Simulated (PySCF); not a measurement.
# C₆H₄FNO₂: NMR shifts in gas and solvents

Aim: compute the NMR shifts of C₆H₄FNO₂ (`O=[N+]([O-])c1cccc(F)c1`), and see what a dielectric continuum does where one was used.

Programs: PySCF 2.14.0, with density-fitted response routines of our own. Each step states its level of theory. These are calculated values for one molecule, in the gas phase or a continuum, unless marked as measured. Atoms are numbered from 0 throughout.

**The experiment to reproduce.**

From Viesser, Ducati, Tormena, Autschbach, PCCP 2018 (ESI), for a solution: 13C shift of C7 in CDCl3 against TMS 162.56 ppm.

From G. Saielli, R. Bini, A. Bagno, Computational 19F NMR. 2. Organic compounds, RSC Adv. 2014, ESI (exp. from Berger-Braun-Kalinowski 1994 and Everett 1995): 19F shift of F8 against CFCl3 (phase not stated) -109.6 ppm.

How close the calculation comes is told below.

### Step 1. The molecule as given

14 atoms, charge 0, multiplicity 1; geometry from: GFN2-xTB. The atoms were then displaced at random by about 0.01 Å, so the start is not that level's minimum.

Bonds of the start (Å): O0–N1 1.20, N1–O2 1.20, N1–C3 1.41, C3–C4 1.41, C4–C5 1.38, C5–C6 1.37, C6–C7 1.39, C7–F8 1.35, C7–C9 1.36, C9–C3 1.41, C4–H10 1.07, C5–H11 1.08, C6–H12 1.11, C9–H13 1.08.

### Step 2. Optimising the geometry at PBE0-D3(BJ)/def2-TZVP

What the job is given:

```
{"job": {"xc": "PBE0", "basis": "def2-TZVP", "d3": "d3bj", "grid": 2, "shake": 0.01, "kind": "geom"}, "charge": 0, "multiplicity": 1}
O      2.685350     1.477160     0.197430
N      2.283750     0.358550     0.035000
O      2.995460    -0.598090    -0.107580
C      0.894670     0.129410     0.007710
C      0.384770    -1.172800    -0.177450
C     -0.981770    -1.382410    -0.192630
C     -1.850570    -0.332310    -0.037110
C     -1.342130     0.955460     0.133430
F     -2.217200     1.975560     0.305080
C     -0.002660     1.202450     0.176330
H      1.084670    -1.976450    -0.275090
H     -1.353350    -2.385530    -0.321080
H     -2.955840    -0.472380    -0.062030
H      0.367700     2.206320     0.310220
```

Run with:

```sh
> OMP_NUM_THREADS=2 python probes_run.py task.json out
```

One launch serves the whole session: the jobs run in the order shown.

Standard output:

```text
step   0  E = -535.62938886  max force = 0.063366
step   1  E = -535.63380459  max force = 0.010283
step   2  E = -535.63464187  max force = 0.004119
step   3  E = -535.63412831  max force = 0.012766
step   4  E = -535.63488710  max force = 0.002058
step   5  E = -535.63476976  max force = 0.003559
step   6  E = -535.63492972  max force = 0.002437
step   7  E = -535.63494578  max force = 0.003971
step   8  E = -535.63499115  max force = 0.000824
step   9  E = -535.63500369  max force = 0.001453
step  10  E = -535.63502356  max force = 0.000713
step  11  E = -535.63503280  max force = 0.000754
step  12  E = -535.63504014  max force = 0.000490
step  13  E = -535.63504189  max force = 0.000098
optimisation converged
```

It took 12 min on 2 threads of Intel Xeon at 2.70GHz, shared host; peak memory 2.5 GiB.

The steps of the relaxation: (the energy doesn't fall at every step)

| step | energy from step 0 (eV) | largest force component (eV/Å) |
| --- | --- | --- |
| 0 | 0.0000 | 3.2584 |
| 1 | -0.1202 | 0.5288 |
| 2 | -0.1429 | 0.2118 |
| 3 | -0.1290 | 0.6565 |
| 4 | -0.1496 | 0.1058 |
| 5 | -0.1464 | 0.1830 |
| 6 | -0.1508 | 0.1253 |
| 7 | -0.1512 | 0.2042 |
| 8 | -0.1524 | 0.0424 |
| 9 | -0.1528 | 0.0747 |
| 10 | -0.1533 | 0.0367 |
| 11 | -0.1536 | 0.0388 |
| 12 | -0.1538 | 0.0252 |
| 13 | -0.1538 | 0.0050 |

Close pairs (by a distance rule), those that changed most:

| bond | before (Å) | after (Å) | change (Å) |
| --- | --- | --- | --- |
| N1–C3 | 1.408 | 1.469 | +0.061 |
| C6–H12 | 1.114 | 1.083 | -0.032 |
| C3–C4 | 1.411 | 1.383 | -0.028 |
| C3–C9 | 1.409 | 1.383 | -0.025 |
| C7–F8 | 1.355 | 1.334 | -0.021 |
| C7–C9 | 1.363 | 1.379 | +0.016 |
| C5–C6 | 1.372 | 1.387 | +0.015 |
| O0–N1 | 1.200 | 1.211 | +0.012 |

The final coordinates are the input of the step that follows.

| at the end point | value |
| --- | --- |
| point group (found at 0.08 Å tolerance) | Cs |
| rotational constants (GHz, main isotopes) | 2.754, 0.979, 0.722 |
| dipole moment (D) | 3.94 |

### Step 3. Shielding tensors: PBE0/pcSseg-2

What the job is given:

```
{"job": {"kind": "nmr", "xc": "PBE0", "basis": "pcSseg-2"}, "charge": 0, "multiplicity": 1}
O      2.690402     1.465582     0.166423
N      2.295007     0.320932     0.181967
O      2.998738    -0.659250     0.284134
C      0.846354     0.103954     0.067361
C      0.359265    -1.190052     0.082699
C     -1.009191    -1.377401    -0.027000
C     -1.864215    -0.292479    -0.148305
C     -1.328815     0.983161    -0.157901
F     -2.149998     2.027531    -0.273575
C      0.026908     1.212215    -0.051774
H      1.046657    -2.018226     0.178752
H     -1.416221    -2.380787    -0.017874
H     -2.935887    -0.419941    -0.235379
H      0.437440     2.211896    -0.060865
```

Method: GIAO PBE0/pcSseg-2 NMR shielding, non-relativistic, gas phase.

Standard output:

```text
coarse grid: 13320 points
cycle   1  E = -535.3526144571  dE =  2.338e+00  |g| = 1.239e+00  |ddm| = 3.340e+00
cycle   2  E = -534.7766989968  dE =  5.759e-01  |g| = 2.277e+00  |ddm| = 2.356e+00
cycle   3  E = -535.6148421522  dE = -8.381e-01  |g| = 1.560e-01  |ddm| = 1.575e+00
cycle   4  E = -535.6162724998  dE = -1.430e-03  |g| = 1.315e-01  |ddm| = 2.075e-01
cycle   5  E = -535.6202855690  dE = -4.013e-03  |g| = 3.540e-02  |ddm| = 1.032e-01
cycle   6  E = -535.6205112349  dE = -2.257e-04  |g| = 1.565e-02  |ddm| = 3.194e-02
cycle   7  E = -535.6205518924  dE = -4.066e-05  |g| = 5.070e-03  |ddm| = 1.275e-02
cycle   8  E = -535.6205572586  dE = -5.366e-06  |g| = 1.093e-03  |ddm| = 4.094e-03
final grid: 133752 points
cycle   9  E = -535.6176641852  dE = -9.553e-05  |g| = 1.220e-02  |ddm| = 7.967e-02
cycle  10  E = -535.6176129435  dE =  5.124e-05  |g| = 2.100e-02  |ddm| = 2.290e-02
cycle  11  E = -535.6176918284  dE = -7.888e-05  |g| = 2.414e-03  |ddm| = 1.444e-02
cycle  12  E = -535.6176927835  dE = -9.551e-07  |g| = 1.144e-03  |ddm| = 2.275e-03
cycle  13  E = -535.6176930005  dE = -2.170e-07  |g| = 4.014e-04  |ddm| = 9.889e-04
cycle  14  E = -535.6176930310  dE = -3.051e-08  |g| = 1.053e-04  |ddm| = 3.205e-04
cycle  15  E = -535.6176930332  dE = -2.228e-09  |g| = 3.815e-05  |ddm| = 9.670e-05
cycle  16  E = -535.6176930335  dE = -3.124e-10  |g| = 7.576e-06  |ddm| = 3.047e-05
converged SCF energy = -535.6176930335

GIAO shielding tensors (ppm)
atom      isotropic    diamagn.    paramagn.     s11        s22        s33       span
  0 O     -289.675     395.860    -685.534   -638.912   -428.221    198.108    837.020
  1 N     -138.079     305.783    -443.862   -284.720   -179.053     49.536    334.256
  2 O     -291.465     395.702    -687.167   -642.800   -429.997    198.402    841.202
  3 C       26.630     258.631    -232.001    -54.063     32.147    101.808    155.871
  4 C       57.282     256.555    -199.273    -36.936     27.591    181.191    218.127
  5 C       46.276     253.609    -207.334    -61.527     24.397    175.958    237.485
  6 C       55.001     256.215    -201.214    -37.773     35.420    167.357    205.130
  7 C       10.207     252.796    -242.588    -75.735     24.947     81.410    157.145
  8 F      286.477     468.050    -181.573    203.161    289.183    367.087    163.927
  9 C       65.022     256.809    -191.787     -9.086     33.718    170.434    179.520
 10 H       22.937      31.749      -8.812     19.183     23.104     26.523      7.341
 11 H       23.734      30.312      -6.578     20.241     23.955     27.006      6.765
 12 H       23.862      30.012      -6.150     20.862     23.323     27.401      6.539
 13 H       23.031      31.284      -8.253     19.168     22.923     27.001      7.833
```

Wall time 1.8 min (2 threads of Intel Xeon at 2.70GHz, shared host); peak memory 2.5 GiB.

The references, computed at this level on geometries of the same kind, shield at (ppm): 1H TMS 31.52, 13C TMS 186.0, 19F CFCl3 174.3, 15N NH3 263.8, 17O H2O 329.5. Their shielding less the atom's gives the shift. The references are single molecules in the gas phase, so shifts against H2O, NH3, PH3, H3PO4 or CFCl3 are not on the usual liquid scales and can be off by tens of ppm. Atoms listed in one row are averaged.

| atoms | environment | σ (ppm) | δ (ppm) | measured |
| --- | --- | --- | --- | --- |
| C7 | aromatic carbon bearing fluorine | 10.2 | 175.8 | 162.6 [a] |
| C3 | aromatic carbon bearing nitrogen | 26.6 | 159.4 | – |
| C5 | aromatic CH | 46.3 | 139.8 | – |
| C6 | aromatic CH | 55.0 | 131.0 | – |
| C4 | aromatic CH | 57.3 | 128.8 | – |
| C9 | aromatic CH | 65.0 | 121.0 | – |
| H10 | hydrogen on an aromatic CH | 22.94 | 8.59 | – |
| H13 | hydrogen on an aromatic CH | 23.03 | 8.49 | – |
| H11 | hydrogen on an aromatic CH | 23.73 | 7.79 | – |
| H12 | hydrogen on an aromatic CH | 23.86 | 7.66 | – |
| O0, O2 | oxygen bonded to N | -290.6 | 620.1 | – |
| N1 | nitro nitrogen | -138.1 | 401.9 | – |
| F8 | aryl fluorine | 286.5 | -112.2 | -109.6 [b] |

Measured data from: [a] solution, CDCl3; Viesser, Ducati, Tormena, Autschbach, PCCP 2018 (ESI), against TMS; [b] G. Saielli, R. Bini, A. Bagno, Computational 19F NMR. 2. Organic compounds, RSC Adv. 2014, ESI (exp. from Berger-Braun-Kalinowski 1994 and Everett 1995), against CFCl3.

Charges from the same density, by scheme (e):

| atoms | Mulliken | IAO | Hirshfeld | ESP fit |
| --- | --- | --- | --- | --- |
| O0, O2 | -0.33 | -0.39 | -0.18 | -0.42 |
| N1 | 0.46 | 0.58 | 0.23 | 0.69 |
| C3 | -0.01 | 0.04 | 0.03 | 0.27 |
| C4 | 0.03 | -0.15 | -0.05 | -0.39 |
| C5 | -0.01 | -0.13 | -0.03 | 0.03 |
| C6 | -0.07 | -0.17 | -0.05 | -0.39 |
| C7 | 0.37 | 0.31 | 0.10 | 0.54 |
| F8 | -0.26 | -0.26 | -0.08 | -0.22 |
| C9 | -0.06 | -0.18 | -0.06 | -0.49 |

Mayer bond orders: O0–N1 1.57, N1–O2 1.57, N1–C3 0.97, C3–C4 1.42, C4–C5 1.39, C5–C6 1.36, C6–C7 1.48, C7–F8 0.82, C7–C9 1.44, C9–C3 1.34.

Ring of atoms C3, C4, C5, C6, C7, C9: NICS(0) -11.0, NICS(1) -10.3, NICS(1)zz -27.4 ppm (means of both faces).

### Step 4. NMR shieldings: KT3/pcSseg-2

Same as in step 3 but for these lines:

```diff
@@ -1,2 +1,2 @@
-{"job": {"kind": "nmr", "xc": "PBE0", "basis": "pcSseg-2"}, "charge": 0, "multiplicity": 1}
+{"job": {"kind": "nmr", "xc": "KT3", "basis": "pcSseg-2", "pop": false}, "charge": 0, "multiplicity": 1}
 O      2.690402     1.465582     0.166423
```

Method: GIAO KT3/pcSseg-2 NMR shielding, non-relativistic, gas phase.

Standard output:

```text
coarse grid: 13320 points
cycle   1  E = -543.6094840021  dE =  2.079e+00  |g| = 1.378e+00  |ddm| = 4.078e+00
cycle   2  E = -542.4013407246  dE =  1.208e+00  |g| = 2.971e+00  |ddm| = 3.802e+00
cycle   3  E = -543.9125355960  dE = -1.511e+00  |g| = 3.270e-01  |ddm| = 2.896e+00
cycle   4  E = -543.9222077773  dE = -9.672e-03  |g| = 2.642e-01  |ddm| = 4.654e-01
cycle   5  E = -543.9374642557  dE = -1.526e-02  |g| = 1.248e-01  |ddm| = 2.376e-01
cycle   6  E = -543.9403334114  dE = -2.869e-03  |g| = 6.065e-02  |ddm| = 1.091e-01
cycle   7  E = -543.9410507966  dE = -7.174e-04  |g| = 1.550e-02  |ddm| = 4.748e-02
cycle   8  E = -543.9411059287  dE = -5.513e-05  |g| = 4.429e-03  |ddm| = 1.377e-02
cycle   9  E = -543.9411105794  dE = -4.651e-06  |g| = 1.251e-03  |ddm| = 5.628e-03
final grid: 133752 points
cycle  10  E = -543.9587857029  dE = -6.312e-04  |g| = 2.491e-02  |ddm| = 4.726e-01
cycle  11  E = -543.9585179558  dE =  2.677e-04  |g| = 4.747e-02  |ddm| = 6.134e-02
cycle  12  E = -543.9588715207  dE = -3.536e-04  |g| = 5.733e-03  |ddm| = 4.334e-02
cycle  13  E = -543.9588747328  dE = -3.212e-06  |g| = 4.096e-03  |ddm| = 5.693e-03
cycle  14  E = -543.9588776087  dE = -2.876e-06  |g| = 1.641e-03  |ddm| = 3.247e-03
cycle  15  E = -543.9588781207  dE = -5.120e-07  |g| = 4.277e-04  |ddm| = 1.407e-03
cycle  16  E = -543.9588781561  dE = -3.538e-08  |g| = 1.480e-04  |ddm| = 4.396e-04
cycle  17  E = -543.9588781615  dE = -5.429e-09  |g| = 3.328e-05  |ddm| = 1.520e-04
cycle  18  E = -543.9588781618  dE = -2.847e-10  |g| = 1.279e-05  |ddm| = 4.675e-05
converged SCF energy = -543.9588781618

GIAO shielding tensors (ppm)
atom      isotropic    diamagn.    paramagn.     s11        s22        s33       span
  0 O     -245.634     396.538    -642.172   -555.671   -368.146    186.916    742.587
  1 N     -105.308     304.429    -409.737   -232.112   -125.036     41.225    273.337
  2 O     -247.535     396.363    -643.898   -558.593   -370.081    186.067    744.660
  3 C       34.986     265.051    -230.065    -35.470     39.120    101.308    136.778
  4 C       66.047     260.584    -194.537    -19.047     40.713    176.474    195.521
  5 C       55.556     257.241    -201.685    -42.331     39.016    169.982    212.314
  6 C       63.949     258.978    -195.029    -19.652     48.506    162.992    182.643
  7 C       17.668     255.621    -237.954    -53.620     28.433     78.189    131.809
  8 F      271.512     467.816    -196.304    189.075    278.985    346.476    157.402
  9 C       73.501     260.588    -187.086      7.479     46.507    166.518    159.038
 10 H       23.397      31.350      -7.953     19.848     23.685     26.659      6.811
 11 H       24.141      28.954      -4.813     20.770     24.636     27.018      6.249
 12 H       24.289      28.774      -4.485     21.479     24.000     27.388      5.909
 13 H       23.475      31.135      -7.660     19.840     23.480     27.103      7.263
```

Run time: 1.9 min. Hardware: 2 threads of Intel Xeon at 2.70GHz, shared host; peak memory 2.1 GiB.

In short: δ C7 165.6, C3 148.3, C5 127.7, C6 119.3, H10 8.23, H13 8.16 ppm.

### Step 5. Shielding tensors: wB97X-D/pcSseg-2

Same as in step 4 but for these lines:

```diff
@@ -1,2 +1,2 @@
-{"job": {"kind": "nmr", "xc": "KT3", "basis": "pcSseg-2", "pop": false}, "charge": 0, "multiplicity": 1}
+{"job": {"kind": "nmr", "xc": "wB97X-D", "basis": "pcSseg-2", "pop": false}, "charge": 0, "multiplicity": 1}
 O      2.690402     1.465582     0.166423
```

With the program's defaults for keys left out, this is: GIAO wB97X-D/pcSseg-2 NMR shielding, non-relativistic, gas phase.

Standard output:

```text
coarse grid: 13320 points
cycle   1  E = -535.7008263354  dE =  2.675e+00  |g| = 1.333e+00  |ddm| = 3.253e+00
cycle   2  E = -535.4206379157  dE =  2.802e-01  |g| = 1.967e+00  |ddm| = 2.051e+00
cycle   3  E = -536.0170660548  dE = -5.964e-01  |g| = 9.887e-02  |ddm| = 1.217e+00
cycle   4  E = -536.0182149027  dE = -1.149e-03  |g| = 7.027e-02  |ddm| = 1.253e-01
cycle   5  E = -536.0192779799  dE = -1.063e-03  |g| = 1.588e-02  |ddm| = 5.588e-02
cycle   6  E = -536.0193355974  dE = -5.762e-05  |g| = 7.089e-03  |ddm| = 1.788e-02
cycle   7  E = -536.0193457554  dE = -1.016e-05  |g| = 3.821e-03  |ddm| = 8.034e-03
cycle   8  E = -536.0193492083  dE = -3.453e-06  |g| = 1.388e-03  |ddm| = 4.279e-03
final grid: 133752 points
cycle   9  E = -536.0151030514  dE = -2.681e-04  |g| = 1.014e-02  |ddm| = 1.029e-01
cycle  10  E = -536.0150979987  dE =  5.053e-06  |g| = 1.220e-02  |ddm| = 1.607e-02
cycle  11  E = -536.0151196276  dE = -2.163e-05  |g| = 1.606e-03  |ddm| = 7.952e-03
cycle  12  E = -536.0151198461  dE = -2.185e-07  |g| = 1.241e-03  |ddm| = 1.702e-03
cycle  13  E = -536.0151201091  dE = -2.630e-07  |g| = 2.276e-04  |ddm| = 1.012e-03
cycle  14  E = -536.0151201194  dE = -1.025e-08  |g| = 6.498e-05  |ddm| = 2.355e-04
cycle  15  E = -536.0151201207  dE = -1.281e-09  |g| = 3.690e-05  |ddm| = 8.864e-05
cycle  16  E = -536.0151201211  dE = -4.839e-10  |g| = 8.677e-06  |ddm| = 5.740e-05
converged SCF energy = -536.0151201211

GIAO shielding tensors (ppm)
atom      isotropic    diamagn.    paramagn.     s11        s22        s33       span
  0 O     -298.050     394.834    -692.883   -650.274   -440.027    196.152    846.427
  1 N     -146.269     306.510    -452.778   -297.709   -190.477     49.380    347.090
  2 O     -299.690     394.670    -694.360   -654.217   -441.647    196.795    851.012
  3 C       24.859     258.295    -233.436    -58.739     32.797    100.519    159.257
  4 C       55.931     254.275    -198.344    -40.193     26.913    181.074    221.266
  5 C       44.825     252.141    -207.317    -65.585     23.585    176.474    242.060
  6 C       53.699     253.982    -200.283    -41.099     34.769    167.429    208.528
  7 C        8.917     252.633    -243.717    -80.236     25.224     81.761    161.997
  8 F      293.845     469.219    -175.373    213.494    297.214    370.828    157.334
  9 C       63.513     254.372    -190.858    -12.258     32.634    170.164    182.422
 10 H       23.025      31.587      -8.562     19.254     23.214     26.608      7.355
 11 H       23.817      30.626      -6.808     20.371     23.989     27.091      6.720
 12 H       23.951      30.022      -6.071     20.937     23.415     27.502      6.565
 13 H       23.109      31.015      -7.906     19.213     23.025     27.088      7.875
```

Run time: 2.3 min. Hardware: 2 threads of Intel Xeon at 2.70GHz, shared host; peak memory 2.8 GiB.

Key values: δ C7 177.4, C3 161.4, C5 141.5, C6 132.6, H10 8.61, H13 8.53 ppm.

### Step 6. Shielding tensors: B97-2/pcSseg-2

Same as in step 5 but for these lines:

```diff
@@ -1,2 +1,2 @@
-{"job": {"kind": "nmr", "xc": "wB97X-D", "basis": "pcSseg-2", "pop": false}, "charge": 0, "multiplicity": 1}
+{"job": {"kind": "nmr", "xc": "B97-2", "basis": "pcSseg-2", "pop": false}, "charge": 0, "multiplicity": 1}
 O      2.690402     1.465582     0.166423
```

Method: GIAO B97-2/pcSseg-2 NMR shielding, non-relativistic, gas phase.

Standard output:

```text
coarse grid: 13320 points
cycle   1  E = -535.7348268705  dE =  2.286e+00  |g| = 1.269e+00  |ddm| = 3.328e+00
cycle   2  E = -535.0882166461  dE =  6.466e-01  |g| = 2.369e+00  |ddm| = 2.512e+00
cycle   3  E = -536.0076196665  dE = -9.194e-01  |g| = 1.749e-01  |ddm| = 1.710e+00
cycle   4  E = -536.0097527848  dE = -2.133e-03  |g| = 1.436e-01  |ddm| = 2.325e-01
cycle   5  E = -536.0145809590  dE = -4.828e-03  |g| = 4.231e-02  |ddm| = 1.146e-01
cycle   6  E = -536.0149126203  dE = -3.317e-04  |g| = 1.853e-02  |ddm| = 3.761e-02
cycle   7  E = -536.0149718788  dE = -5.926e-05  |g| = 5.648e-03  |ddm| = 1.479e-02
cycle   8  E = -536.0149785435  dE = -6.665e-06  |g| = 1.271e-03  |ddm| = 4.538e-03
final grid: 133752 points
cycle   9  E = -536.0122151841  dE = -1.438e-04  |g| = 7.311e-03  |ddm| = 1.193e-01
cycle  10  E = -536.0122013572  dE =  1.383e-05  |g| = 1.131e-02  |ddm| = 1.499e-02
cycle  11  E = -536.0122218892  dE = -2.053e-05  |g| = 3.330e-03  |ddm| = 1.003e-02
cycle  12  E = -536.0122239366  dE = -2.047e-06  |g| = 7.174e-04  |ddm| = 2.492e-03
cycle  13  E = -536.0122240126  dE = -7.600e-08  |g| = 3.250e-04  |ddm| = 6.346e-04
cycle  14  E = -536.0122240328  dE = -2.024e-08  |g| = 3.753e-05  |ddm| = 2.102e-04
cycle  15  E = -536.0122240330  dE = -1.880e-10  |g| = 1.879e-05  |ddm| = 4.644e-05
converged SCF energy = -536.0122240330

GIAO shielding tensors (ppm)
atom      isotropic    diamagn.    paramagn.     s11        s22        s33       span
  0 O     -281.273     396.116    -677.389   -625.218   -416.443    197.840    823.058
  1 N     -131.926     306.168    -438.094   -274.237   -170.239     48.697    322.934
  2 O     -282.975     395.962    -678.937   -628.793   -418.167    198.036    826.829
  3 C       28.629     259.719    -231.090    -49.435     33.271    102.050    151.485
  4 C       59.268     256.962    -197.694    -32.791     30.595    180.001    212.792
  5 C       48.629     254.093    -205.465    -56.825     28.057    174.654    231.479
  6 C       57.143     256.292    -199.148    -33.491     38.351    166.570    200.061
  7 C       12.511     253.392    -240.882    -70.340     26.626     81.246    151.586
  8 F      287.784     468.516    -180.732    205.316    290.744    367.293    161.977
  9 C       66.855     257.198    -190.344     -5.523     36.401    169.686    175.209
 10 H       23.123      31.852      -8.729     19.394     23.325     26.649      7.255
 11 H       23.916      30.407      -6.490     20.456     24.183     27.111      6.655
 12 H       24.048      29.992      -5.943     21.064     23.566     27.515      6.452
 13 H       23.216      31.377      -8.161     19.372     23.136     27.139      7.767
```

It took 99 s on 2 threads of Intel Xeon at 2.70GHz, shared host; peak memory 2.8 GiB.

This run: δ C7 172.9, C3 156.7, C5 136.7, C6 128.2, H10 8.51, H13 8.42 ppm.

(Continued in part 2 of 2.)
